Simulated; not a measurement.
# Rb2NaBiBr6: scans of the energy surface, part 4 of 4

This session takes Rb2NaBiBr6 and sets out to relax the cell, compute the harmonic modes and push the atoms along a low mode and relax.

DFT PBEsol, scalar-relativistic, plane waves, PAW.

**7. Relaxation of the disturbed structure**

input.yaml reads:

```yaml
crystal:
  lattice:
    - [0.0, 5.6568054158, 5.6568054158]
    - [5.6568054158, 0.0, 5.6568054158]
    - [5.6568054158, 5.6568054158, 0.0]
  atoms:
    - { symbol: Rb, position: [0.75, 0.75, 0.75] }
    - { symbol: Rb, position: [0.25, 0.25, 0.25] }
    - { symbol: Na, position: [0.5, 0.5, 0.5] }
    - { symbol: Bi, position: [0.0, 0.0, 0.0] }
    - { symbol: Br, position: [0.7693418712, 0.2494082907, 0.2494082907] }
    - { symbol: Br, position: [0.2587833716, 0.2400332098, 0.7412166284] }
    - { symbol: Br, position: [0.2306581288, 0.7505917093, 0.7505917093] }
    - { symbol: Br, position: [0.2587833716, 0.7412166284, 0.2400332098] }
    - { symbol: Br, position: [0.7412166284, 0.2587833716, 0.7599667902] }
    - { symbol: Br, position: [0.7412166284, 0.7599667902, 0.2587833716] }
basis:
  ecutwfc: 420
kpoints:
  mp_grid: { grid: [4, 4, 4] }
hamiltonian:
  xc: pbesol
scf:
  occupations: { method: gaussian, width: 0.05 }
output:
  forces: true
  stress: true
  eigenvalues: true
relax:
  adjacent_minimum: "off"
  f_tol: 0.008
  max_steps: 80
  cell: { stress_tol: 0.08 }
```

The run is started by

```bash
$ dft run input.yaml --threads 2 --pin off --max-ram 5120MiB --backend cpu --events-out ev --progress --plain --runs-dir out
```

Log:

```text
Warning: RAYON_NUM_THREADS=2 ignored (pool sized by the plan → 2); use --threads N
Engine: dft, x86_64-unknown-linux-gnu
Pseudopotentials: kind: paw
Pseudopotential: Rb, paw, valence charge 9, recommended cutoff 420 eV (normal), Rb.paw
Pseudopotential: Na, paw, valence charge 9, recommended cutoff 420 eV (normal), Na.paw
Pseudopotential: Bi, paw, valence charge 15, recommended cutoff 420 eV (normal), Bi.paw
Pseudopotential: Br, paw, valence charge 7, recommended cutoff 420 eV (normal), Br.paw
Functional definition: PBEsol
  exchange = pbesol_x
  correlation = pbesol_c
Crystal: 10 atoms, lattice volume = 362.029 Å³
Basis set: ecut = 420 eV, 7119 PW (Γ), exchange–correlation on 108×108×108 points (8 copies of the dense FFT grid, shifted against one another)
Bands: 52, of which v1, the nominal top of the filled ones, is band 42 counted from 1 (41 counted from 0)
Symmetry: 4 space group operations
Space group: C2/m (ITA 12), of the structure as read, at distance tolerance 7.1e-5 Å
k-points: 24 of 64
Non-local potential: Rb, projectors of the file, l = 0: 3, l = 1: 2, l = 2: 2
Non-local potential: Na, projectors of the file, l = 0: 3, l = 1: 2, l = 2: 1
Non-local potential: Bi, projectors of the file, l = 0: 2, l = 1: 2, l = 2: 2, l = 3: 2
Non-local potential: Br, projectors of the file, l = 0: 2, l = 1: 2, l = 2: 2
PAW form: soft (Blöchl's): semilocal exchange-correlation on the pseudo side does not see the compensation charge
PAW frozen core: Rb, regenerated for the run's functional, and the local potential with it (the file was generated under x = pbe(κ = 0.804, μ = 0.2195149727645171), c = pbe(β = 0.06672455060314922))
PAW frozen core: Na, regenerated for the run's functional, and the local potential with it (the file was generated under x = pbe(κ = 0.804, μ = 0.2195149727645171), c = pbe(β = 0.06672455060314922))
PAW frozen core: Bi, regenerated for the run's functional, and the local potential with it (the file was generated under x = pbe(κ = 0.804, μ = 0.2195149727645171), c = pbe(β = 0.06672455060314922))
PAW frozen core: Br, regenerated for the run's functional, and the local potential with it (the file was generated under x = pbe(κ = 0.804, μ = 0.2195149727645171), c = pbe(β = 0.06672455060314922))
PAW one-centre angular grid: Rb, 110 points (default); XC on 64 Gauss nodes
PAW one-centre angular grid: Na, 110 points (default); XC on 64 Gauss nodes
PAW one-centre angular grid: Bi, 590 points (default); XC on 64 Gauss nodes
PAW one-centre angular grid: Br, 110 points (default); XC on 64 Gauss nodes
Initial density: superposition of atomic densities (neutral atoms: chi_scale 0, normalization atom), corrected by the library's trained network
Initial wavefunctions: pseudopotential atomic-orbital guess
Functional: x = pbesol(κ = 0.804, μ = 0.12345679012345678), c = pbesol(β = 0.046)
SCF iter   1: F=—  HF=-36583.703978 eV  |F-HF|=—  |Δ(HF+E_count)|=         —  Δρ=1.72e-3  dr2=1.58e-2  ethr=1.77e-3  ⟨swp⟩=14.0  Hψ=7286  notcnv=0  defer=29
preconditioner: auto → Resta (q_TF=auto, 2.139 Å⁻¹)  ε∞=2.9  [insulator: Δε(μ)=2.970 eV  Ē_g=11.178 eV  σ=0.050 eV  W_gap=1.00  n_scr=58 (ndim 8)  ℏωp=15.4 eV  f_vac=0.050  D(μ)=0.00/eV (n_scr^D=0)  ε∞_Penn≈2.9]
SCF iter   2: F=—  HF=-36583.702754 eV  |F-HF|=—  |Δ(HF+E_count)|=   1.22e-3  Δρ=8.84e-4  dr2=3.71e-3  ethr=1.88e-5  ⟨swp⟩=2.3  Hψ=2439  notcnv=0  defer=70
SCF iter   3: F=—  HF=-36583.702524 eV  |F-HF|=—  |Δ(HF+E_count)|=   2.30e-4  Δρ=2.22e-4  dr2=1.74e-4  ethr=4.42e-6  ⟨swp⟩=2.0  Hψ=2044  notcnv=0  defer=70
SCF iter   4: F=—  HF=-36583.702546 eV  |F-HF|=—  |Δ(HF+E_count)|=   2.19e-5  Δρ=7.40e-5  dr2=2.51e-5  ethr=2.07e-7  ⟨swp⟩=2.0  Hψ=2047  notcnv=0  defer=70
SCF iter   5: F=—  HF=-36583.702500 eV  |F-HF|=—  |Δ(HF+E_count)|=   4.56e-5  Δρ=3.36e-5  dr2=5.50e-6  ethr=2.99e-8  ⟨swp⟩=2.0  Hψ=1539  notcnv=0  defer=70
SCF iter   6: F=—  HF=-36583.702503 eV  |F-HF|=—  |Δ(HF+E_count)|=   3.16e-6  Δρ=8.08e-6  dr2=2.67e-7  ethr=6.55e-9  ⟨swp⟩=2.0  Hψ=1548  notcnv=0  defer=70
SCF iter   7: F=-36583.702504 eV  HF=-36583.702504 eV  |F-HF|=9.42e-9  |Δ(HF+E_count)|=   3.06e-7  Δρ=1.46e-6  dr2=1.23e-8  ethr=1.19e-10  ⟨swp⟩=15.5  Hψ=6832  notcnv=0
SCF 1 converged in 7 iterations: F = -36583.702504 eV  dr2 = 1.23e-8
relax step   1: F+E_penalty+E_count = -36583.70250362 eV  Δ(F+E_penalty+E_count) = +0.000e0 eV  max|allowed force component| = 4.136e-2 eV/Å  Δτ_max = 0.0000 Å  P = -0.039 GPa  Ω = 362.029 Å³  (7 SCF iters, dr2 threshold 1.00e-7 eV, accepted)
Crystal: 10 atoms, lattice volume = 361.529 Å³
Initial density: handed on by an earlier stage of this run
Initial wavefunctions: those handed on with the density
iter 1 solved again at ethr=5.54e-7 eV; its pass at ethr=3.10e-3 eV (dr2=4.66e-4 eV) is discarded
SCF iter   1: F=—  HF=-36583.709734 eV  |F-HF|=—  |Δ(HF+E_count)|=         —  Δρ=3.99e-4  dr2=4.31e-4  ethr=5.54e-7  ⟨swp⟩=3.0  Hψ=6668  notcnv=0
preconditioner: auto → Resta (q_TF=auto, 2.139 Å⁻¹)  ε∞=2.9  [insulator: Δε(μ)=3.013 eV  Ē_g=11.198 eV  σ=0.050 eV  W_gap=1.00  n_scr=58 (ndim 8)  ℏωp=15.4 eV  f_vac=0.046  D(μ)=0.00/eV (n_scr^D=0)  ε∞_Penn≈2.9]
SCF iter   2: F=—  HF=-36583.709699 eV  |F-HF|=—  |Δ(HF+E_count)|=   3.49e-5  Δρ=2.02e-4  dr2=1.11e-4  ethr=5.13e-7  ⟨swp⟩=2.2  Hψ=1946  notcnv=0
SCF iter   3: F=—  HF=-36583.709725 eV  |F-HF|=—  |Δ(HF+E_count)|=   2.56e-5  Δρ=3.08e-5  dr2=5.22e-6  ethr=1.32e-7  ⟨swp⟩=2.0  Hψ=1696  notcnv=0
SCF iter   4: F=—  HF=-36583.709672 eV  |F-HF|=—  |Δ(HF+E_count)|=   5.31e-5  Δρ=6.68e-6  dr2=2.19e-7  ethr=6.22e-9  ⟨swp⟩=2.3  Hψ=1907  notcnv=0
SCF iter   5: F=-36583.709672 eV  HF=-36583.709672 eV  |F-HF|=2.75e-9  |Δ(HF+E_count)|=   1.32e-7  Δρ=2.44e-6  dr2=3.00e-8  ethr=1.27e-10  ⟨swp⟩=10.5  Hψ=6211  notcnv=0
SCF 2 converged in 5 iterations: F = -36583.709672 eV  dr2 = 3.00e-8
relax step   2: F+E_penalty+E_count = -36583.70967170 eV  Δ(F+E_penalty+E_count) = -7.168e-3 eV  max|allowed force component| = 4.866e-2 eV/Å  Δτ_max = 0.0276 Å  P = -0.003 GPa  Ω = 361.529 Å³  energy of the carried Pulay correction = +3.564e-5 eV  (5 SCF iters, dr2 threshold 1.07e-7 eV, accepted)
Crystal: 10 atoms, lattice volume = 361.342 Å³
iter 1 solved again at ethr=7.14e-7 eV; its pass at ethr=3.10e-3 eV (dr2=6.00e-4 eV) is discarded
SCF iter   1: F=—  HF=-36583.719205 eV  |F-HF|=—  |Δ(HF+E_count)|=         —  Δρ=4.57e-4  dr2=5.54e-4  ethr=7.14e-7  ⟨swp⟩=3.2  Hψ=7196  notcnv=0
preconditioner: auto → Resta (q_TF=auto, 2.139 Å⁻¹)  ε∞=2.9  [insulator: Δε(μ)=3.018 eV  Ē_g=11.197 eV  σ=0.050 eV  W_gap=1.00  n_scr=58 (ndim 8)  ℏωp=15.4 eV  f_vac=0.046  D(μ)=0.00/eV (n_scr^D=0)  ε∞_Penn≈2.9]
SCF iter   2: F=—  HF=-36583.719165 eV  |F-HF|=—  |Δ(HF+E_count)|=   4.06e-5  Δρ=2.33e-4  dr2=1.44e-4  ethr=6.60e-7  ⟨swp⟩=2.2  Hψ=1932  notcnv=0
SCF iter   3: F=—  HF=-36583.719139 eV  |F-HF|=—  |Δ(HF+E_count)|=   2.54e-5  Δρ=3.45e-5  dr2=6.64e-6  ethr=1.71e-7  ⟨swp⟩=2.0  Hψ=1778  notcnv=0
SCF iter   4: F=—  HF=-36583.719145 eV  |F-HF|=—  |Δ(HF+E_count)|=   5.14e-6  Δρ=7.23e-6  dr2=4.11e-7  ethr=7.90e-9  ⟨swp⟩=2.0  Hψ=1644  notcnv=0
SCF iter   5: F=-36583.719145 eV  HF=-36583.719145 eV  |F-HF|=1.05e-9  |Δ(HF+E_count)|=   1.50e-7  Δρ=2.87e-6  dr2=5.59e-8  ethr=1.76e-10  ⟨swp⟩=10.2  Hψ=6567  notcnv=0
SCF 3 converged in 5 iterations: F = -36583.719145 eV  dr2 = 5.59e-8
relax step   3: F+E_penalty+E_count = -36583.71914472 eV  Δ(F+E_penalty+E_count) = -9.473e-3 eV  max|allowed force component| = 5.623e-2 eV/Å  Δτ_max = 0.0321 Å  P = -0.020 GPa  Ω = 361.342 Å³  energy of the carried Pulay correction = +4.892e-5 eV  (5 SCF iters, dr2 threshold 1.48e-7 eV, accepted)
[... from here on, the SCF cycles and remarks between the steps are left out ...]
relax step   4: F+E_penalty+E_count = -36583.79686904 eV  Δ(F+E_penalty+E_count) = -7.772e-2 eV  max|allowed force component| = 8.687e-2 eV/Å  Δτ_max = 0.1950 Å  P = -0.170 GPa  Ω = 360.109 Å³  energy of the carried Pulay correction = +1.369e-4 eV  (6 SCF iters, dr2 threshold 1.98e-7 eV, accepted)
relax step   5: F+E_penalty+E_count = -36583.82381842 eV  Δ(F+E_penalty+E_count) = -2.695e-2 eV  max|allowed force component| = 9.422e-2 eV/Å  Δτ_max = 0.0494 Å  P = +0.002 GPa  Ω = 358.108 Å³  energy of the carried Pulay correction = +2.804e-4 eV  (5 SCF iters, dr2 threshold 4.72e-7 eV, accepted)
relax step   6: F+E_penalty+E_count = -36583.92076580 eV  Δ(F+E_penalty+E_count) = -9.695e-2 eV  max|allowed force component| = 6.639e-2 eV/Å  Δτ_max = 0.1975 Å  P = +0.132 GPa  Ω = 353.097 Å³  energy of the carried Pulay correction = +6.432e-4 eV  (6 SCF iters, dr2 threshold 5.55e-7 eV, accepted)
relax step   7: F+E_penalty+E_count = -36583.92311421 eV  Δ(F+E_penalty+E_count) = -2.348e-3 eV  max|allowed force component| = 9.384e-2 eV/Å  Δτ_max = 0.1942 Å  P = +0.154 GPa  Ω = 350.242 Å³  energy of the carried Pulay correction = +8.522e-4 eV  (7 SCF iters, dr2 threshold 2.75e-7 eV, accepted)
relax step   8: F+E_penalty+E_count = -36583.94866336 eV  Δ(F+E_penalty+E_count) = -2.555e-2 eV  max|allowed force component| = 9.633e-3 eV/Å  Δτ_max = 0.0822 Å  P = -0.001 GPa  Ω = 353.370 Å³  energy of the carried Pulay correction = +6.233e-4 eV  (6 SCF iters, dr2 threshold 5.50e-7 eV, accepted)
relax step   9: F+E_penalty+E_count = -36583.94903048 eV  Δ(F+E_penalty+E_count) = -3.671e-4 eV  max|allowed force component| = 3.517e-3 eV/Å  Δτ_max = 0.0186 Å  P = +0.005 GPa  Ω = 353.396 Å³  energy of the carried Pulay correction = +6.215e-4 eV  (6 SCF iters, dr2 threshold 5.80e-9 eV, accepted)
relax step  10: F+E_penalty+E_count = -36583.94900160 eV  Δ(F+E_penalty+E_count) = +2.888e-5 eV  max|allowed force component| = 7.557e-3 eV/Å  Δτ_max = 0.0111 Å  P = +0.002 GPa  Ω = 353.489 Å³  energy of the carried Pulay correction = +6.147e-4 eV  (7 SCF iters, accepted)
relax step  11: F+E_penalty+E_count = -36583.94911331 eV  Δ(F+E_penalty+E_count) = -1.117e-4 eV  max|allowed force component| = 1.352e-3 eV/Å  Δτ_max = 0.0080 Å  P = -0.001 GPa  Ω = 353.479 Å³  energy of the carried Pulay correction = +6.154e-4 eV  (6 SCF iters, accepted)
Initial wavefunctions: pseudopotential atomic-orbital guess (no wavefunctions were taken with the density)
iter 1 solved again at ethr=7.43e-7 eV; its pass at ethr=3.10e-3 eV (dr2=6.24e-4 eV) is discarded
SCF iter   1: F=—  HF=-36583.948380 eV  |F-HF|=—  |Δ(HF+E_count)|=         —  Δρ=4.44e-5  dr2=3.63e-7  ethr=7.43e-7  ⟨swp⟩=3.5  Hψ=10219  notcnv=0
eigensolver tolerance schedule: the retry pair's looser diagonalisation over-reported the residual by 1719.89 of it (diagonalisation noise at 0.70 of the residual, at the tolerance the schedule requests for it); recorded, not acted on — ethr = c·dr2/N_el stays at c = 1.0e-1
SCF iter   2: F=—  HF=-36583.948393 eV  |F-HF|=—  |Δ(HF+E_count)|=   1.27e-5  Δρ=2.24e-5  dr2=9.43e-8  ethr=4.32e-10  ⟨swp⟩=3.0  Hψ=2818  notcnv=0
SCF iter   3: F=—  HF=-36583.948430 eV  |F-HF|=—  |Δ(HF+E_count)|=   3.74e-5  Δρ=3.10e-6  dr2=1.57e-8  ethr=1.12e-10  ⟨swp⟩=2.0  Hψ=2040  notcnv=0
SCF iter   4: F=—  HF=-36583.948431 eV  |F-HF|=—  |Δ(HF+E_count)|=   5.59e-7  Δρ=4.19e-7  dr2=8.61e-10  ethr=1.87e-11  ⟨swp⟩=2.0  Hψ=1686  notcnv=0
SCF iter   5: F=-36583.948431 eV  HF=-36583.948431 eV  |F-HF|=5.82e-11  |Δ(HF+E_count)|=   1.51e-9  Δρ=8.42e-8  dr2=1.56e-11  ethr=1.00e-12  ⟨swp⟩=8.9  Hψ=6142  notcnv=0
SCF 12 converged in 5 iterations: F = -36583.948431 eV  dr2 = 1.56e-11
relax step  12: F+E_penalty+E_count = -36583.94843077 eV  Δ(F+E_penalty+E_count) = +6.825e-4 eV  max|allowed force component| = 1.315e-3 eV/Å  Δτ_max = 0.0000 Å  P = -0.000 GPa  Ω = 353.479 Å³  stress off target by 1.09e-2 GPa  SCF on the basis re-selected at this cell (its energy is not comparable with the rows above)  (5 SCF iters)
basis re-selected at this cell: Δ(F+E_penalty+E_count) = +6.825e-4 eV, ΔP = +0.001 GPa vs the last step (what re-selecting the basis moved, of the pressure what is left beyond the Pulay correction that the steps carried, after the strain that the cell walked since its last selection, with what the two solves' SCF thresholds leave and, on support functions, any second-order correction that the steps lacked; it is no measure of the basis error at this ecutwfc). This SCF's stress stands 1.09e-2 GPa from its target on what of the cell is left free (relax.cell.stress_tol is 8.00e-2 GPa) and its largest allowed force component is 1.32e-3 eV/Å (relax.f_tol is 8.00e-3 eV/Å): within both
SCF converged after 5 iterations
Free energy (F): -36583.948431 eV
Harris-Foulkes:  -36583.948431 eV  (|F-HF|=5.82e-11)
Internal energy: -36583.948431 eV  (E = F + TS)
E sigma→0 (E₀):  -36583.948431 eV
Fermi energy:    3.667709 eV
--- Per-component energies (eV) ---
  E_band       = -705.941914
  E_kinetic    = 1608.863137
  E_local      = -6091.043710  (includes V_loc(G=0)·N_el)
  E_nonlocal   = 1453.436159
  E_hartree    = 1943.292441
  E_xc         = -2018.540560
  E_vxc        = -1091.742885  (∫ρ·V_xc dr)
  E_paw        = -29117.871315  (= ΣΔE_a)
  E_vpaw       = -472.039071  (= ΣTr[D̂ρ^β])
  E_aug_tail   = -0.000474  (compensation charges beyond the density's cutoff)
  E_ewald      = -4363.029519
  E_core_change = 0.945409  (= ΣΔE_core)
  E_smearing   = -0.000000  (= −TS)
  E_closure    = 0.000000  (closes the sum)
  Σ components = -36583.948431   (vs F -36583.948431, Δ=0.00e0)
--- Forces (eV/Å), atoms counted from 1 ---
  atom   1  Rb     0.00047954    -0.00068718    -0.00068718
  atom   2  Rb    -0.00047954     0.00068718     0.00068718
  atom   3  Na     0.00000000     0.00000000     0.00000000
  atom   4  Bi     0.00000000     0.00000000     0.00000000
  atom   5  Br    -0.00131524    -0.00070155    -0.00070155
  atom   6  Br    -0.00017275     0.00050371    -0.00029957
  atom   7  Br     0.00131524     0.00070155     0.00070155
  atom   8  Br    -0.00017275    -0.00029957     0.00050371
  atom   9  Br     0.00017275     0.00029957    -0.00050371
  atom  10  Br     0.00017275    -0.00050371     0.00029957
  max |Σ_I F_I| component: 1.73e-18 eV/Å
--- Stress (GPa, compression-positive) ---
       -0.005415       0.004549       0.004549
        0.004549       0.002157       0.006160
        0.004549       0.006160       0.002157
  P = ⅓ Tr σ = -0.0004 GPa (-0.004 kbar)
--- Band table (eV; the first three rows and the last of 24) ---
  k-point 0: bands = ["-47.7063", "-22.7868", "-22.7855", "-20.0056", "-20.0012", "-19.9714", "-19.9708", "-19.9655", "-19.7963", "-19.7944", "-19.7918", "-11.5799", "-11.0320", "-10.9587", "-10.9357", "-10.8276", "-10.8007", "-7.2942", "-6.9417", "-6.8995", "-6.8987", "-6.8946", "-6.8898", "-6.8842", "-1.0846", "-0.9029", "-0.8696", "0.3917", "0.4287", "0.4463", "0.8541", "1.0001", "1.1145", "1.1205", "1.3365", "1.4438", "1.4854", "1.5843", "1.6196", "1.6483", "1.7956", "1.8049", "5.5844", "5.6841", "5.6857", "6.5463", "8.3581", "8.3874", "8.8563", "8.8975", "8.9405", "9.2551"]
  k-point 1: bands = ["-47.7063", "-22.7866", "-22.7857", "-20.0056", "-20.0012", "-19.9714", "-19.9708", "-19.9655", "-19.7963", "-19.7944", "-19.7917", "-11.5413", "-11.0194", "-11.0094", "-10.9343", "-10.8486", "-10.8064", "-7.2639", "-6.9292", "-6.8970", "-6.8934", "-6.8886", "-6.8844", "-6.8829", "-1.0326", "-0.9272", "-0.8236", "0.4402", "0.5135", "0.5409", "0.8169", "0.8914", "0.9398", "1.1565", "1.2376", "1.3078", "1.3556", "1.4869", "1.5626", "1.6304", "1.6686", "1.9527", "5.4957", "5.8856", "5.9672", "7.0994", "8.5258", "8.6927", "8.8073", "9.0392", "9.1041", "9.2971"]
  k-point 2: bands = ["-47.7063", "-22.7861", "-22.7861", "-20.0057", "-20.0012", "-19.9714", "-19.9708", "-19.9655", "-19.7963", "-19.7943", "-19.7917", "-11.4920", "-11.0907", "-10.9806", "-10.9282", "-10.8793", "-10.8130", "-7.2356", "-6.9074", "-6.9067", "-6.8873", "-6.8849", "-6.8841", "-6.8705", "-1.1572", "-0.7633", "-0.6925", "0.4103", "0.5123", "0.6271", "0.7308", "0.8997", "0.9221", "0.9575", "1.0006", "1.2762", "1.3744", "1.3825", "1.5304", "1.5705", "1.6644", "2.0155", "5.3342", "6.1077", "6.3679", "7.8991", "8.3753", "8.9133", "9.0849", "9.0965", "9.1887", "9.4457"]
  k-point 23: bands = ["-47.7063", "-22.7864", "-22.7859", "-20.0057", "-20.0012", "-19.9714", "-19.9708", "-19.9655", "-19.7963", "-19.7944", "-19.7917", "-11.5288", "-11.1004", "-10.9429", "-10.9375", "-10.8520", "-10.8028", "-7.2949", "-6.9293", "-6.9046", "-6.8922", "-6.8813", "-6.8803", "-6.8234", "-1.2790", "-0.7521", "-0.6987", "0.3181", "0.4402", "0.6544", "0.7608", "0.7940", "0.9187", "0.9682", "1.0264", "1.4813", "1.5812", "1.5945", "1.6055", "1.6061", "1.7006", "1.8509", "5.2650", "5.9948", "6.2077", "7.7910", "8.2099", "8.9745", "8.9852", "9.0558", "9.1567", "9.1582"]
--- Relaxed structure (11 steps of the walk, 11 accepted, 1 SCFs on fresh bases) ---
  F+E_penalty+E_count = -36583.94843077 eV   max|allowed force component| = 1.315e-3 eV/Å   (the final SCF, on the basis selected at the relaxed cell)
  cell:  # Å, volume = 353.4794 Å³
    - [0.08200058466435799, 5.70666725019443, 5.70666725019443]
    - [5.6013125969198105, 0.10905685559366585, 5.679610979265123]
    - [5.6013125969198105, 5.679610979265123, 0.10905685559366585]
  atoms:
    - { symbol: Rb, position: [0.7357396179177405, 0.74956435939521, 0.7495643593952104] }
    - { symbol: Rb, position: [0.2642603820822593, 0.2504356406047898, 0.2504356406047898] }
    - { symbol: Na, position: [0.5000000000000001, 0.5, 0.4999999999999999] }
    - { symbol: Bi, position: [7.918091388772464e-20, -2.0639745027012026e-19, -5.426468077328183e-20] }
    - { symbol: Br, position: [0.8496393293887504, 0.24531324818719719, 0.24531324818719724] }
    - { symbol: Br, position: [0.298055415279225, 0.19673613696253167, 0.694271194157613] }
    - { symbol: Br, position: [0.15036067061124958, 0.754686751812803, 0.754686751812803] }
    - { symbol: Br, position: [0.298055415279225, 0.694271194157613, 0.19673613696253167] }
    - { symbol: Br, position: [0.701944584720775, 0.30572880584238715, 0.8032638630374683] }
    - { symbol: Br, position: [0.701944584720775, 0.8032638630374682, 0.30572880584238715] }
```

Wall time 2.5 min (2 threads of Intel Xeon Platinum 8259CL at 2.50GHz (Skylake/Cascade Lake), shared host); peak memory 0.92 GiB.

The steps of the relaxation:

| step | E - E(step 1) (eV/cell) | largest force component (eV/Å) | pressure (GPa) | volume (Å³) |
| --- | --- | --- | --- | --- |
| 1 | 0.0000 | 0.0414 | -0.04 | 362.03 |
| 2 | -0.0072 | 0.0487 | 0.00 | 361.53 |
| 3 | -0.0166 | 0.0562 | -0.02 | 361.34 |
| 4 | -0.0944 | 0.0869 | -0.17 | 360.11 |
| 5 | -0.1213 | 0.0942 | 0.00 | 358.11 |
| 6 | -0.2183 | 0.0664 | 0.13 | 353.10 |
| 7 | -0.2206 | 0.0938 | 0.15 | 350.24 |
| 8 | -0.2462 | 0.0096 | 0.00 | 353.37 |
| 9 | -0.2465 | 0.0035 | 0.00 | 353.40 |
| 10 | -0.2465 | 0.0076 | 0.00 | 353.49 |
| 11 | -0.2466 | 0.0014 | 0.00 | 353.48 |
| 12 | -0.2459 | 0.0013 | 0.00 | 353.48 |

Step 1 is the start. Step 12 repeats the geometry before it on a plane-wave basis chosen anew for that cell, so its energy need not be comparable with the rows above.

Lengths and angles in the start's conventional setting:

|  | before | after | change |
| --- | --- | --- | --- |
| a (Å) | 13.856 | 13.606 | -1.8 % |
| b (Å) | 8.000 | 7.878 | -1.5 % |
| c (Å) | 8.000 | 8.071 | +0.9 % |
| β (°) | 125.26 | 125.19 | -0.1 % |
| volume (Å³/atom) | 36.20 | 35.35 | -2.4 % |
| shortest distance (Å) | 2.824 | 2.846 | +0.8 % |
| space group (0.01 Å) | C2/m | C2/m | same |

Forces and stress were held to the start's 4 operations: a distortion of lower symmetry was not tested.

**8. Outcome**

What follows sums up all 4 parts. 

| quantity | value |
| --- | --- |
| relaxed cell (conventional) | a = 11.314 Å, b = 11.314 Å, c = 11.314 Å, α = 90.00°, β = 90.00°, γ = 90.00° |
| space group (0.01 Å) | Fm-3m (No. 225) |
| volume | 36.20 Å³/atom |
| formation energy (elements from runs with the same settings, not shown) | -1.30 eV/atom |
| modes | 30 from 37i to 176 cm⁻¹ |
| end of the relaxation, from the reference (kick along a soft mode) | -26.4 meV/atom |
| final space group (kick along a soft mode) | C2/m (tolerance 0.01 Å; reference Fm-3m) |
| volume change (kick along a soft mode) | -2.36 % |

**Reading.** The cell shrank by 6.2 % in volume on relaxing. 9 modes are unstable at this geometry, the strongest at 37i cm⁻¹. Kick along a soft mode: it ends 26.4 meV/atom below the reference in C2/m: the more symmetric structure was not the lowest nearby. Spin-orbit coupling is left out, which matters for the bands of Bi.
